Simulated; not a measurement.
# Ge: two normal modes frozen in

Method: DFT PBE, scalar-relativistic, plane waves, PAW.

### Step 1. Starting point

Symmetry: P6_3/mmc, No. 194, hexagonal system. Conventional cell: a = 4.003 Å, b = 4.003 Å, c = 13.157 Å, α = 90.00°, β = 90.00°, γ = 120.00°. Around Ge (site symmetry 3m) lie 4 Ge at 2.45 Å. Ge (site symmetry 3m) has 4 Ge at 2.45 to 2.47 Å as nearest neighbours.

As a file:

```
CELL_PARAMETERS angstrom
4.00312 0.00000 0.00000
-2.00156 3.46680 0.00000
0.00000 0.00000 13.15671
ATOMIC_POSITIONS crystal
Ge 0.00000 0.00000 0.40685
Ge 0.00000 0.00000 0.59315
Ge 0.00000 0.00000 0.90685
Ge 0.00000 0.00000 0.09315
Ge 0.33333 0.66667 0.34406
Ge 0.66667 0.33333 0.65594
Ge 0.66667 0.33333 0.84406
Ge 0.33333 0.66667 0.15594
```

The structure comes from the Materials Project (structure only). Such an entry need not be the stable form.

### Step 6. Setting up the map

The energy is mapped over two normal modes frozen in (zone-centre modes of the cell shown).

The axes are (1) amplitude of mode 4 (48 cm⁻¹), largest displacement: 11 values from −0.515 Å; (2) amplitude of mode 24 (277 cm⁻¹), largest displacement: 11 values from −0.086 Å.

Nothing else is relaxed (the cell and all other modes fixed). Energies count from the relaxed high-symmetry cell. Points are written as (first, second).

Displacement patterns for an amplitude of 1 (Å):

```csv
atom,x1,y1,z1,x2,y2,z2
Ge1,1.000,0.000,0.000,0.000,0.992,0.000
Ge2,1.000,0.000,0.000,0.000,-0.992,0.000
Ge3,-1.000,0.000,0.000,0.000,0.992,0.000
Ge4,-1.000,0.000,0.000,0.000,-0.992,0.000
Ge5,0.928,0.000,0.000,0.000,-1.000,0.000
Ge6,0.928,0.000,0.000,0.000,1.000,0.000
Ge7,-0.928,0.000,0.000,0.000,-1.000,0.000
Ge8,-0.928,0.000,0.000,0.000,1.000,0.000
```

(The set-up runs are not shown.)

### Step 7. The run at (−0.515 Å, −0.086 Å)

Contents of input.yaml:

```yaml
crystal:
  lattice:
    - [4.0658733778, 0.0, 0.0]
    - [-2.0329366889, 3.5211496337, 0.0]
    - [0.0, 0.0, 13.336334622]
  atoms:
    - { symbol: Ge, position: [-0.1387769716, -0.0242258378, 0.4067747484] }
    - { symbol: Ge, position: [-0.1145511339, 0.0242258378, 0.5932252516] }
    - { symbol: Ge, position: [0.1145511339, -0.0242258378, 0.9067747484] }
    - { symbol: Ge, position: [0.1387769716, 0.0242258378, 0.0932252516] }
    - { symbol: Ge, position: [0.2279401957, 0.691090508, 0.3442031026] }
    - { symbol: Ge, position: [0.5368496876, 0.308909492, 0.6557968974] }
    - { symbol: Ge, position: [0.7964836457, 0.3577571747, 0.8442031026] }
    - { symbol: Ge, position: [0.438726471, 0.6422428253, 0.1557968974] }
basis:
  ecutwfc: 420
kpoints:
  mp_grid: { grid: [12, 12, 4] }
hamiltonian:
  xc: pbe
scf:
  occupations: { method: gaussian, width: 0.15 }
output:
  forces: true
  stress: true
  eigenvalues: true
```

On the command line:

```console
$ dft run input.yaml --threads 4 --pin off --max-ram 8192MiB --backend cpu --events-out ev --progress --plain --runs-dir out
```

**Question.** How long does this run take on 4 threads of Intel Xeon Platinum 8488C (Sapphire Rapids), shared host, and how much memory does it need?

About 27 s, with a peak of 1.6 GiB.
